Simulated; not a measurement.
**AlGaAs2: vibrations against volume**

The task, for AlGaAs2: follow the modes with volume.

Computed with an electronic-structure code (DFT PBE, scalar-relativistic, plane waves, PAW, unless a step's input says otherwise).

3 further runs of the same task are left out: 3 set aside as unsound or not needed.

## Step 1: Starting point

It takes space group R3m (No. 160, trigonal). The conventional cell has a = 4.057 Å, b = 4.057 Å, c = 19.871 Å, α = 90.00°, β = 90.00°, γ = 120.00°. Al (site symmetry 3m) is surrounded by 4 As at 2.48 Å. Around Ga (site symmetry 3m) lie 4 As at 2.49 Å. As (site symmetry 3m) is surrounded by 1 Al at 2.48 Å and 3 Ga at 2.49 Å. As (site symmetry 3m) is surrounded by 3 Al at 2.48 Å and 1 Ga at 2.49 Å.

Structure file:

```xyz
4
Lattice="2.0287 1.1713 6.6236 -2.0287 1.1713 6.6236 0.0000 -2.3425 6.6236" Properties=species:S:1:pos:R:3 pbc="T T T"
Al    0.0000    0.0000   19.8655
Ga    0.0000    0.0000    9.9385
As    0.0000    0.0000    2.4769
As    0.0000    0.0000   12.4283
```

It goes back to an entry of the Materials Project, which need not be the stable form.

It is the result of an earlier relaxation at this level (volume 23.61 Å³/atom; gap on the mesh: 0.68 eV).

## Step 2: The cell at 0.98 of its volume

The input, input.yaml:

```yaml
crystal:
  lattice:
    - [2.015076863, 1.1634051693, 6.5791240144]
    - [-2.015076863, 1.1634051693, 6.5791240144]
    - [0.0, -2.3268103386, 6.5791240144]
  atoms:
    - { symbol: Al, position: [0.999734901, 0.999734901, 0.999734901] }
    - { symbol: Ga, position: [0.5001568866, 0.5001568866, 0.5001568866] }
    - { symbol: As, position: [0.1246494072, 0.1246494072, 0.1246494072] }
    - { symbol: As, position: [0.6254598052, 0.6254598052, 0.6254598052] }
basis:
  ecutwfc: 420
kpoints:
  mp_grid: { grid: [12, 12, 12] }
hamiltonian:
  xc: pbe
scf:
  occupations: { method: fixed }
output:
  forces: true
  stress: true
  eigenvalues: true
  write_density: true
  write_potential: true
  elf: true
  volumetric_format: npy
relax:
  adjacent_minimum: "off"
  f_tol: 0.001
  max_steps: 60
  cell: { stress_tol: 0.01, fix: [volume] }
```

The run is started by

```console
> dft run input.yaml --threads 2 --pin off --max-ram 7168MiB --backend cpu --events-out ev --progress --plain --runs-dir out
```

Output:

```text
Warning: RAYON_NUM_THREADS=2 ignored (pool sized by the plan → 2); use --threads N
basis.fft_grid_basis auto: the FFT boxes are laid along the combinations [[1, -1, 0], [0, 1, 0], [0, -1, 1]] of the cell's own vectors, 4.030, 6.978 and 4.030 Å long. The dense box has 27×48×27 points. Along the cell's own vectors, as sized, it would have 48×48×48, 3.16 times as many. Of the 6 symmetry operations that the crystal satisfies within crystal.symmetry.tolerance (time reversal apart; of a slab, those that keep its plane) the dense box along the cell's own vectors carries 6, and the one as laid loses 4 of those. basis.fft_grid_basis: typed keeps the cell's own vectors: state it where this run's energies or levels are differenced outside the engine with another run's, or held beside a run that keeps those vectors. Those combinations have planes normal to reciprocal vector 3, as the cell's own vectors have. Each planar average written beside output.write_density, output.write_potential has a row for each plane of the box: 27. The volumetric files lie along those combinations, not along the cell's own vectors: a cube or XSF file states them, and fields.json those of NumPy files.
Engine: dft, x86_64-unknown-linux-gnu
Pseudopotentials: kind: paw
Pseudopotential: Al, paw, valence charge 3, recommended cutoff 420 eV (normal), Al.paw
Pseudopotential: Ga, paw, valence charge 13, recommended cutoff 420 eV (normal), Ga.paw
Pseudopotential: As, paw, valence charge 15, recommended cutoff 420 eV (normal), As.paw
Functional definition: PBE
  parameter kappa = 0.804
  parameter beta = 0.06672455060314922
  exchange = pbe_x(kappa = kappa, mu = beta*pi^2/3)
  correlation = pbe_c(beta = beta)
Crystal: 4 atoms, lattice volume = 92.543 Å³
Basis set: ecut = 420 eV, 1779 PW (Γ), FFT grids on a1−a2, a2, −a2+a3, exchange–correlation on 54×96×54 points (8 copies of the dense FFT grid, shifted against one another)
Bands: 28, of which v1, the nominal top of the filled ones, is band 23 counted from 1 (22 counted from 0)
Symmetry: 6 space group operations
Space group: R3m (ITA 160), of the structure as read, at distance tolerance 4.5e-5 Å
k-points: 189 of 1728 (time reversal used)
Non-local potential: Al, projectors of the file, l = 0: 2, l = 1: 2, l = 2: 1
Non-local potential: Ga, projectors of the file, l = 0: 2, l = 1: 2, l = 2: 3, l = 3: 1
Non-local potential: As, projectors of the file, l = 0: 2, l = 1: 2, l = 2: 3, l = 3: 1
PAW form: soft (Blöchl's): semilocal exchange-correlation on the pseudo side does not see the compensation charge
PAW one-centre angular grid: Al, 110 points (default); XC on 64 Gauss nodes
PAW one-centre angular grid: Ga, 590 points (default); XC on 64 Gauss nodes
PAW one-centre angular grid: As, 590 points (default); XC on 64 Gauss nodes
Initial density: superposition of atomic densities (neutral atoms: chi_scale 0, normalization atom), corrected by the library's trained network
Initial wavefunctions: pseudopotential atomic-orbital guess
Functional: x = pbe(κ = 0.804, μ = 0.2195149727645171), c = pbe(β = 0.06672455060314922)
SCF iter   1: F=—  HF=-14034.460141 eV  |F-HF|=—  |Δ(HF+E_count)|=         —  Δρ=1.76e-3  dr2=5.76e-3  ethr=1.77e-3  ⟨swp⟩=5.0  Hψ=19315  notcnv=0  defer=550
preconditioner: auto → Resta (q_TF=auto, 2.428 Å⁻¹)  ε∞=3.5  [insulator: Δε(μ)=0.784 eV  Ē_g=12.496 eV  n_scr=28 (ndim 8)  ℏωp=19.7 eV  f_vac=0.042  ε∞_Penn≈3.5]
SCF iter   2: F=—  HF=-14034.457923 eV  |F-HF|=—  |Δ(HF+E_count)|=   2.22e-3  Δρ=9.47e-4  dr2=1.42e-3  ethr=1.25e-5  ⟨swp⟩=2.0  Hψ=9639  notcnv=0  defer=567
SCF iter   3: F=—  HF=-14034.457852 eV  |F-HF|=—  |Δ(HF+E_count)|=   7.11e-5  Δρ=5.50e-4  dr2=2.67e-4  ethr=3.09e-6  ⟨swp⟩=2.0  Hψ=7938  notcnv=0  defer=567
SCF iter   4: F=—  HF=-14034.457709 eV  |F-HF|=—  |Δ(HF+E_count)|=   1.43e-4  Δρ=1.88e-4  dr2=4.41e-5  ethr=5.81e-7  ⟨swp⟩=2.0  Hψ=7865  notcnv=0  defer=547
SCF iter   5: F=—  HF=-14034.457725 eV  |F-HF|=—  |Δ(HF+E_count)|=   1.63e-5  Δρ=6.48e-5  dr2=3.65e-6  ethr=9.59e-8  ⟨swp⟩=2.0  Hψ=9451  notcnv=0  defer=208
SCF iter   6: F=—  HF=-14034.457726 eV  |F-HF|=—  |Δ(HF+E_count)|=   1.11e-6  Δρ=2.02e-5  dr2=4.81e-7  ethr=7.94e-9  ⟨swp⟩=2.0  Hψ=9450  notcnv=0  defer=212
SCF iter   7: F=-14034.457726 eV  HF=-14034.457726 eV  |F-HF|=1.29e-7  |Δ(HF+E_count)|=   3.71e-7  Δρ=8.08e-6  dr2=4.35e-8  ethr=2.17e-10  ⟨swp⟩=13.4  Hψ=50693  notcnv=0
SCF 1 converged in 7 iterations: F = -14034.457726 eV  dr2 = 4.35e-8
relax step   1: F+E_penalty+E_count = -14034.45772578 eV  Δ(F+E_penalty+E_count) = +0.000e0 eV  max|allowed force component| = 4.273e-3 eV/Å  Δτ_max = 0.0000 Å  P = +1.354 GPa  Ω = 92.543 Å³  fix = [volume]  reactions: volume +1.354 GPa  (7 SCF iters, dr2 threshold 1.00e-7 eV, accepted)
Initial density: handed on by an earlier stage of this run
Initial wavefunctions: those handed on with the density
iter 1 solved again at ethr=8.17e-10 eV; its pass at ethr=3.10e-3 eV (dr2=3.76e-7 eV) is discarded
SCF iter   1: F=—  HF=-14034.457741 eV  |F-HF|=—  |Δ(HF+E_count)|=         —  Δρ=2.11e-5  dr2=3.89e-7  ethr=8.17e-10  ⟨swp⟩=2.4  Hψ=20512  notcnv=0  defer=184
preconditioner: auto → Resta (q_TF=auto, 2.428 Å⁻¹)  ε∞=3.5  [insulator: Δε(μ)=0.804 eV  Ē_g=12.481 eV  n_scr=28 (ndim 8)  ℏωp=19.7 eV  f_vac=0.035  ε∞_Penn≈3.5]
SCF iter   2: F=—  HF=-14034.457727 eV  |F-HF|=—  |Δ(HF+E_count)|=   1.34e-5  Δρ=1.19e-5  dr2=1.01e-7  ethr=8.17e-10  ⟨swp⟩=2.0  Hψ=6353  notcnv=0  defer=184
SCF iter   3: F=—  HF=-14034.457727 eV  |F-HF|=—  |Δ(HF+E_count)|=   4.96e-8  Δρ=2.09e-6  dr2=5.37e-9  ethr=2.19e-10  ⟨swp⟩=2.5  Hψ=7852  notcnv=0  defer=184
SCF iter   4: F=-14034.457727 eV  HF=-14034.457727 eV  |F-HF|=1.06e-9  |Δ(HF+E_count)|=   4.28e-9  Δρ=9.01e-7  dr2=9.62e-10  ethr=2.48e-12  ⟨swp⟩=9.0  Hψ=34158  notcnv=0
SCF 2 converged in 4 iterations: F = -14034.457727 eV  dr2 = 9.62e-10
relax step   2: F+E_penalty+E_count = -14034.45772716 eV  Δ(F+E_penalty+E_count) = -1.386e-6 eV  max|allowed force component| = 9.716e-4 eV/Å  Δτ_max = 0.0004 Å  P = +1.354 GPa  Ω = 92.543 Å³  energy of the carried Pulay correction = -9.017e-18 eV  fix = [volume]  reactions: volume +1.354 GPa  (4 SCF iters, dr2 threshold 1.14e-9 eV, accepted)
Initial wavefunctions: pseudopotential atomic-orbital guess (no wavefunctions were taken with the density)
iter 1 solved again at ethr=1.30e-7 eV; its pass at ethr=3.10e-3 eV (dr2=5.98e-5 eV) is discarded
SCF iter   1: F=—  HF=-14034.457742 eV  |F-HF|=—  |Δ(HF+E_count)|=         —  Δρ=1.68e-6  dr2=1.81e-9  ethr=1.30e-7  ⟨swp⟩=2.4  Hψ=30915  notcnv=0  defer=567
eigensolver tolerance schedule: the retry pair's looser diagonalisation over-reported the residual by 32993.29 of it (diagonalisation noise at an unbounded share of the residual, at the tolerance the schedule requests for it); recorded, not acted on — ethr = c·dr2/N_el stays at c = 1.0e-1
preconditioner: auto → Resta (q_TF=auto, 2.428 Å⁻¹)  ε∞=3.5  [insulator: Δε(μ)=0.804 eV  Ē_g=12.483 eV  n_scr=28 (ndim 8)  ℏωp=19.7 eV  f_vac=0.035  ε∞_Penn≈3.5]
SCF iter   2: F=—  HF=-14034.457727 eV  |F-HF|=—  |Δ(HF+E_count)|=   1.47e-5  Δρ=9.93e-7  dr2=7.71e-10  ethr=3.94e-12  ⟨swp⟩=3.0  Hψ=11919  notcnv=0  defer=465
SCF iter   3: F=—  HF=-14034.457727 eV  |F-HF|=—  |Δ(HF+E_count)|=  2.11e-10  Δρ=5.97e-7  dr2=3.59e-10  ethr=1.68e-12  ⟨swp⟩=2.0  Hψ=6568  notcnv=0  defer=465
SCF iter   4: F=—  HF=-14034.457727 eV  |F-HF|=—  |Δ(HF+E_count)|=  4.91e-10  Δρ=2.50e-7  dr2=6.81e-11  ethr=1.00e-12  ⟨swp⟩=2.0  Hψ=6434  notcnv=0  defer=465
SCF iter   5: F=—  HF=-14034.457727 eV  |F-HF|=—  |Δ(HF+E_count)|=  9.09e-11  Δρ=1.42e-7  dr2=1.02e-11  ethr=1.00e-12  ⟨swp⟩=2.0  Hψ=7264  notcnv=0  defer=465
SCF iter   6: F=—  HF=-14034.457727 eV  |F-HF|=—  |Δ(HF+E_count)|=  1.82e-12  Δρ=6.14e-8  dr2=2.17e-12  ethr=1.00e-12  ⟨swp⟩=1.0  Hψ=5103  notcnv=0  defer=465
SCF iter   7: F=-14034.457727 eV  HF=-14034.457727 eV  |F-HF|=0.00e0  |Δ(HF+E_count)|=  1.82e-12  Δρ=2.95e-8  dr2=4.96e-13  ethr=1.00e-12  ⟨swp⟩=9.4  Hψ=27393  notcnv=0
SCF 3 converged in 7 iterations: F = -14034.457727 eV  dr2 = 4.96e-13
relax step   3: F+E_penalty+E_count = -14034.45772695 eV  Δ(F+E_penalty+E_count) = +2.105e-7 eV  max|allowed force component| = 9.657e-4 eV/Å  Δτ_max = 0.0000 Å  P = +1.354 GPa  Ω = 92.543 Å³  fix = [volume]  reactions: volume +1.354 GPa  stress off target by 1.07e-3 GPa on what of the cell is left free  SCF on the basis re-selected at this cell (its energy is not comparable with the rows above)  (7 SCF iters)
basis re-selected at this cell: Δ(F+E_penalty+E_count) = +2.105e-7 eV, ΔP = +0.000 GPa vs the last step (what re-selecting the basis moved, of the pressure what is left beyond the Pulay correction that the steps carried, after the strain that the cell walked since its last selection, with what the two solves' SCF thresholds leave and, on support functions, any second-order correction that the steps lacked; it is no measure of the basis error at this ecutwfc). This SCF's stress stands 1.07e-3 GPa from its target on what of the cell is left free (relax.cell.stress_tol is 1.00e-2 GPa) and its largest allowed force component is 9.66e-4 eV/Å (relax.f_tol is 1.00e-3 eV/Å): within both
SCF converged after 7 iterations
Free energy (F): -14034.457727 eV
Harris-Foulkes:  -14034.457727 eV  (|F-HF|=0.00e0)
Internal energy: -14034.457727 eV  (E = F + TS)
E sigma→0 (E₀):  -14034.457727 eV
Fermi energy:    7.013957 eV
--- Per-component energies (eV) ---
  E_band       = -596.177450
  E_kinetic    = 345.031848
  E_local      = -6421.562749  (includes V_loc(G=0)·N_el)
  E_nonlocal   = -905.615534
  E_hartree    = 3291.752845
  E_xc         = -266.957983
  E_vxc        = -245.118780  (∫ρ·V_xc dr)
  E_paw        = -6127.574022  (= ΣΔE_a)
  E_vpaw       = 47.582136  (= ΣTr[D̂ρ^β])
  E_aug_tail   = -0.000091  (compensation charges beyond the density's cutoff)
  E_ewald      = -3949.532042
  E_smearing   = -0.000000  (= −TS)
  E_closure    = -0.000000  (closes the sum)
  Σ components = -14034.457727   (vs F -14034.457727, Δ=0.00e0)
--- Forces (eV/Å), atoms counted from 1 ---
  atom   1  Al     0.00000000     0.00000000    -0.00008581
  atom   2  Ga     0.00000000     0.00000000     0.00069881
  atom   3  As    -0.00000000     0.00000000    -0.00096535
  atom   4  As    -0.00000000     0.00000000     0.00035388
  max |Σ_I F_I| component: 1.53e-6 eV/Å
--- Stress (GPa, compression-positive) ---
        1.353872       0.000000      -0.000000
        0.000000       1.353872       0.000000
       -0.000000       0.000000       1.355470
  P = ⅓ Tr σ = 1.3544 GPa (13.544 kbar)
--- Band table (eV; the first three rows and the last of 189) ---
  k-point 0: bands = ["-27.8148", "-27.8148", "-27.7915", "-27.7906", "-27.7906", "-27.6797", "-27.6678", "-27.6678", "-27.6500", "-27.6500", "-7.5699", "-7.5244", "-7.5244", "-7.4631", "-7.4631", "-5.1621", "-3.6131", "1.0104", "6.0244", "6.0244", "6.9850", "7.0140", "7.0140", "7.8180", "8.8566", "11.0009", "11.0009", "11.0017"]
  k-point 1: bands = ["-27.8148", "-27.8148", "-27.7914", "-27.7906", "-27.7906", "-27.6797", "-27.6679", "-27.6678", "-27.6500", "-27.6500", "-7.5702", "-7.5263", "-7.5226", "-7.4641", "-7.4630", "-5.0947", "-3.5710", "1.0594", "5.4653", "5.9383", "6.1343", "6.8470", "6.8803", "8.5910", "9.3625", "10.8628", "11.2446", "11.2462"]
  k-point 2: bands = ["-27.8149", "-27.8145", "-27.7913", "-27.7907", "-27.7906", "-27.6796", "-27.6680", "-27.6678", "-27.6500", "-27.6497", "-7.5724", "-7.5297", "-7.5181", "-7.4664", "-7.4625", "-4.8970", "-3.4542", "1.1852", "4.4896", "4.9490", "5.7287", "6.4600", "6.5439", "9.3451", "9.9681", "10.6438", "11.6111", "11.8337"]
  k-point 188: bands = ["-27.8148", "-27.8148", "-27.7915", "-27.7906", "-27.7906", "-27.6797", "-27.6678", "-27.6678", "-27.6500", "-27.6500", "-7.5712", "-7.5244", "-7.5244", "-7.4631", "-7.4631", "-4.6780", "-4.3966", "2.9836", "3.6073", "6.2905", "6.2905", "6.5854", "6.5854", "8.6073", "9.3032", "11.6444", "11.6444", "11.8096"]
--- Relaxed structure (2 steps of the walk, 2 accepted, 1 SCFs on fresh bases) ---
  F+E_penalty+E_count = -14034.45772695 eV   max|allowed force component| = 9.657e-4 eV/Å   (the final SCF, on the basis selected at the relaxed cell)
  cell:  # Å, volume = 92.5426 Å³
    - [2.0151131358394756, 1.1634261114244724, 6.578887162875417]
    - [-2.0151131358394756, 1.1634261114244724, 6.578887162875417]
    - [1.5686516683917268e-34, -2.3268522228489448, 6.578887162875417]
  atoms:
    - { symbol: Al, position: [0.9997333988185172, 0.9997333988185172, 0.9997333988185172] }
    - { symbol: Ga, position: [0.5001555816660306, 0.5001555816660306, 0.5001555816660306] }
    - { symbol: As, position: [0.1246702716132983, 0.1246702716132983, 0.1246702716132983] }
    - { symbol: As, position: [0.6254417479021537, 0.6254417479021537, 0.6254417479021537] }
```

Wall time 41 s (2 threads of Intel Xeon 6975P-C (Granite Rapids), shared host); peak memory 0.73 GiB.

Step by step:

```csv
step,E - E(step 1) (eV/cell),largest force component (eV/Å),pressure (GPa),volume (Å³)
1,0.0000,0.0043,1.35,92.54
2,0.0000,0.0010,1.35,92.54
3,0.0000,0.0010,1.35,92.54
```

Step 1 is the start. Step 3 repeats the geometry before it on a plane-wave basis chosen anew for that cell, so its energy need not be comparable with the rows above.

Lengths and angles in the start's conventional setting:

|  | before | after | change |
| --- | --- | --- | --- |
| a (Å) | 4.030 | 4.030 | 0.0 % |
| b (Å) | 4.030 | 4.030 | 0.0 % |
| c (Å) | 19.737 | 19.737 | 0.0 % |
| volume (Å³/atom) | 23.14 | 23.14 | 0.0 % |
| shortest distance (Å) | 2.463 | 2.463 | 0.0 % |
| space group (0.01 Å) | R3m | R3m | same |

Forces and stress were held to the start's 6 operations: a distortion of lower symmetry was not tested.

Axes a, b and c in the maps are those of this run's conventional cell (a, b, c = 4.030, 4.030, 19.737 Å).

Density in a lattice plane of the grid's cell (edges 4.03 and 19.74 Å, at 0.000 of the third edge), which holds Al and Ga and As.

Values in e/Å³, 12 rows by 6 columns:
```
 0.04  0.06  0.10  0.13  0.10  0.06
 0.02  0.05  0.20  0.37  0.20  0.05
 0.02  0.03  0.10  0.16  0.10  0.03
 0.84  0.44  0.20  0.12  0.20  0.44
 1.05  0.42  0.10  0.04  0.10  0.42
42.53  1.46  0.20  0.17  0.20  1.46
 0.05  0.06  0.10  0.14  0.10  0.06
 0.03  0.06  0.19  0.34  0.19  0.06
 0.02  0.03  0.10  0.16  0.10  0.03
 0.79  0.42  0.21  0.18  0.21  0.42
 1.15  0.45  0.10  0.04  0.10  0.45
 0.06  0.15  0.19  0.17  0.19  0.15
```
Columns run along the first of these edges and rows up along the second, over one cell in 6 and 12 even steps from the bottom left corner. Atoms in the plane (fractional): Al at (0.00, 1.00), Ga at (0.00, 0.50), As at (0.00, 0.12), As at (0.00, 0.63).

ELF in the same plane.

Values, 12 rows by 6 columns:
```
0.09 0.16 0.34 0.43 0.34 0.16
0.02 0.13 0.49 0.55 0.48 0.13
0.01 0.05 0.33 0.54 0.33 0.05
0.59 0.69 0.69 0.30 0.69 0.69
0.69 0.66 0.34 0.05 0.34 0.66
0.27 0.19 0.48 0.51 0.48 0.19
0.10 0.14 0.33 0.46 0.33 0.14
0.03 0.17 0.69 0.88 0.70 0.17
0.01 0.05 0.34 0.55 0.34 0.05
0.62 0.68 0.49 0.25 0.49 0.68
0.72 0.70 0.33 0.05 0.33 0.70
0.26 0.27 0.70 0.58 0.70 0.27
```
Columns run along the first of these edges and rows up along the second, over one cell in 6 and 12 even steps from the bottom left corner. Atoms in the plane (fractional): Al at (0.00, 1.00), Ga at (0.00, 0.50), As at (0.00, 0.12), As at (0.00, 0.63).

Both are smooth fields of the valence electrons: close to the nuclei they are not physical.

Maxima of ELF outside the ion cores: 0.92 on the Al–As line, 1.0 Å from Al; 0.78 on the As–Ga line, 1.1 Å from As.

(Part 1 of 4 ends here.)
